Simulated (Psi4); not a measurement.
# IBr (iodine monobromide): wB97M-V/def2-TZVP (core potential)

Aim: the vertical singlet–triplet gap of IBr (iodine monobromide) at wB97M-V/def2-TZVP (core potential), from 2 runs. The job is set up through a Python script.

The results are computed with Psi4 1.11.

4 further runs of the same task are left out: 2 that didn't finish, 2 set aside as unsound or not needed.

**The experiment to reproduce.**

NIST CCCBDB quotes, for the gas: dipole moment 0.74 D.

The results are compared with them further down.

**1. The molecule**

The species is IBr (2 atoms), meant as a singlet with charge 0. As SMILES, `BrI`. The shape is that of a PBE0-D4/def2-TZVP optimisation.

Bond lengths: Br1–I2 2.464 Å.

**2. A single-point energy at wB97M-V/def2-TZVP (core potential)**

job.py

```python
import psi4

psi4.set_memory(1600000000)
psi4.set_num_threads(1)
psi4.set_output_file('run.log', False)

geom = psi4.geometry("""
Br     0.000000     0.000000    -0.002890
I      0.000000     0.000000     2.460860
symmetry c1
no_reorient
no_com
""")

psi4.set_options({
    'puream': True,
    'e_convergence': 1e-09,
    'd_convergence': 1e-08,
    'scf_type': 'pk',
    'dft_radial_points': 99,
    'dft_spherical_points': 590,
})

result = psi4.energy('wb97m-v/def2-TZVP')
print(f'wb97m-v/def2-TZVP energy: {result:.10f} Eh')
for k, v in sorted(psi4.core.scalar_variables().items()):
    print(f'{k:45s} {v:18.10f}')
```

Launch:

```bash
$ python job.py
```

run.log:

```text
[...]
    !!!  WARNING: ECP capability is in beta. Please check occupations closely.  !!!
[...]
  Running in c1 symmetry.
[...]
  Nuclear repulsion =  187.937111856418085
[...]
  Multiplicity = 1
[...]
  Nalpha       = 30
  Nbeta        = 30
[...]
    Number of basis functions: 98
[...]
   @RKS iter   1: -2871.35085461734707   -3.86716e+00   1.52631e-02 DIIS/ADIIS
[...]
   @RKS iter  11: -2871.70770169118668   -6.82121e-12   8.30117e-09 DIIS
[...]
    Orbital Energies [Eh]
    ---------------------
    Doubly Occupied:
       1A   -483.532171     2A    -62.837012     3A    -56.524876
       4A    -56.520619     5A    -56.520619     6A     -8.919565
       7A     -7.049900     8A     -6.707887     9A     -6.693271
      10A     -6.693271    11A     -5.063776    12A     -5.045712
      13A     -5.045712    14A     -2.788098    15A     -2.784076
      16A     -2.784076    17A     -2.772687    18A     -2.772686
      19A     -2.082025    20A     -2.076360    21A     -2.076360
      22A     -2.061295    23A     -2.061294    24A     -0.934314
      25A     -0.804118    26A     -0.485856    27A     -0.444735
      28A     -0.444735    29A     -0.359501    30A     -0.359501
[...]
  @RKS Final Energy: -2871.70770169118668
   => Energetics <=
    Nuclear Repulsion Energy =            187.9371118564180847
    One-Electron Energy =               -4474.5070993782946971
    Two-Electron Energy =                1503.4053933598415824
    DFT Exchange-Correlation Energy =     -88.7846713572219812
    Empirical Dispersion Energy =           0.0000000000000000
    VV10 Nonlocal Energy =                  0.2415638280706922
    Total Energy =                      -2871.7077016911866849
[...]
 Multipole Moments:
 ------------------------------------------------------------------------------------
     Multipole            Electronic (a.u.)      Nuclear  (a.u.)        Total (a.u.)
 ------------------------------------------------------------------------------------
 L = 1.  Multiply by 2.5417464519 to convert [e a0] to [Debye]
 Dipole X            :          0.0000000            0.0000000            0.0000000
 Dipole Y            :         -0.0000000            0.0000000           -0.0000000
 Dipole Z            :       -115.7608642          116.0676400            0.3067759
 Magnitude           :                                                    0.3067759
[...]
```

The script printed:

```text
wb97m-v/def2-TZVP energy: -2871.7077016912 Eh
CURRENT ENERGY                                  -2871.7077016912
CURRENT REFERENCE ENERGY                        -2871.7077016912
DD SOLVATION ENERGY                                 0.0000000000
DFT FUNCTIONAL TOTAL ENERGY                     -2871.7077016912
DFT TOTAL ENERGY                                -2871.7077016912
DFT VV10 ENERGY                                     0.2415638281
DFT XC ENERGY                                     -88.7846713572
GRID ELECTRONS ALPHA                               29.9999995834
GRID ELECTRONS BETA                                29.9999995834
GRID ELECTRONS TOTAL                               59.9999991668
NUCLEAR REPULSION ENERGY                          187.9371118564
ONE-ELECTRON ENERGY                             -4474.5070993783
PCM POLARIZATION ENERGY                             0.0000000000
PE ENERGY                                           0.0000000000
SCF ITERATION ENERGY                            -2871.7077016912
SCF ITERATIONS                                     11.0000000000
SCF TOTAL ENERGY                                -2871.7077016912
TWO-ELECTRON ENERGY                              1503.4053933598
XC GRID RADIAL POINTS                              99.0000000000
XC GRID SPHERICAL POINTS                          590.0000000000
XC GRID TOTAL POINTS                           105061.0000000000
```


**3. The triplet**

calc.py

```python
import psi4

psi4.set_memory('1600 MB')
psi4.set_num_threads(1)
psi4.core.set_output_file('bri.out', False)

mol = psi4.geometry("""
0 3
Br
I 1 2.46375
symmetry c1
no_reorient
no_com
""")

psi4.set_options({
    'basis': 'def2-TZVP',
    'reference': 'uks',
    'puream': True,
    'e_convergence': 1e-09,
    'd_convergence': 1e-08,
    'scf_type': 'pk',
    'dft_radial_points': 99,
    'dft_spherical_points': 590,
    'maxiter': 100,
})

e_tot, wfn = psi4.energy('wb97m-v', return_wfn=True)
print('E =', round(e_tot, 9))
```

Launch:

```bash
$ python calc.py
```

bri.out:

```text
[...]
    !!!  WARNING: ECP capability is in beta. Please check occupations closely.  !!!
[...]
  Running in c1 symmetry.
[...]
  Nuclear repulsion =  187.937111856418056
[...]
  Multiplicity = 3
[...]
  Nalpha       = 31
  Nbeta        = 29
[...]
    Number of basis functions: 98
[...]
   @UKS iter   1: -2871.25579218759776   -3.77240e+00   1.54695e-02 DIIS/ADIIS
[...]
   @UKS iter  14: -2871.62816079333652   -1.63709e-11   5.64080e-09 DIIS
[...]
   @S^2 Observed:                2.007344613E+00
[...]
    Orbital Energies [Eh]
    ---------------------
    Alpha Occupied:
       1A   -483.512343     2A    -62.817420     3A    -56.504543
       4A    -56.503767     5A    -56.501015     6A     -8.902058
       7A     -7.060520     8A     -6.685070     9A     -6.682933
      10A     -6.675210    11A     -5.068765    12A     -5.064620
      13A     -5.054031    14A     -2.768118    15A     -2.767749
      16A     -2.762006    17A     -2.760409    18A     -2.758970
      19A     -2.091225    20A     -2.090337    21A     -2.081560
      22A     -2.078086    23A     -2.076269    24A     -0.939737
      25A     -0.831431    26A     -0.518393    27A     -0.466102
      28A     -0.445684    29A     -0.390541    30A     -0.368112
      31A     -0.279591
[...]
  @UKS Final Energy: -2871.62816079333652
   => Energetics <=
    Nuclear Repulsion Energy =            187.9371118564180563
    One-Electron Energy =               -4474.8309038168590632
    Two-Electron Energy =                1503.8222102623485625
    DFT Exchange-Correlation Energy =     -88.7980325957973520
    Empirical Dispersion Energy =           0.0000000000000000
    VV10 Nonlocal Energy =                  0.2414535005535081
    Total Energy =                      -2871.6281607933365194
[...]
 Multipole Moments:
 ------------------------------------------------------------------------------------
     Multipole            Electronic (a.u.)      Nuclear  (a.u.)        Total (a.u.)
 ------------------------------------------------------------------------------------
 L = 1.  Multiply by 2.5417464519 to convert [e a0] to [Debye]
 Dipole X            :          0.0000001            0.0000000            0.0000001
 Dipole Y            :         -0.0000000            0.0000000           -0.0000000
 Dipole Z            :         56.3322270          -55.8431594            0.4890676
 Magnitude           :                                                    0.4890676
[...]
```

On the terminal:

```text
E = -2871.628160793
```


**4. What came out**

Level: wB97M-V/def2-TZVP (core potential).

| quantity | value |
| --- | --- |
| singlet: total energy | -2871.70770 Eh |
| singlet: dipole moment | 0.78 D |
| singlet: HOMO energy | -9.78 eV |
| singlet: LUMO energy | -1.52 eV |
| singlet: HOMO–LUMO gap | 8.26 eV |
| triplet: total energy | -2871.62816 Eh |
| triplet: dipole moment | 1.24 D |
| triplet: HOMO energy (highest over α and β) | -7.61 eV |
| triplet: LUMO energy (lowest over α and β) | -3.63 eV |
| triplet: ⟨S²⟩ | 2.007 |
| vertical energy of the triplet above the singlet | 2.164 eV |

What this shows: At this shape the triplet lies 2.16 eV (50 kcal/mol) above the singlet. At wB97M-V/def2-TZVP: The measured dipole moment is 0.74 D (NIST CCCBDB); the computed value is 0.04 D (5 %) too high.

Time and hardware: of two timed runs behind this (inputs of 2 atoms), the shorter needed 15 s of wall time and the longer 20 s, on one thread of Intel Xeon 6975P-C (Granite Rapids). The hosts were shared, so the times are rough.
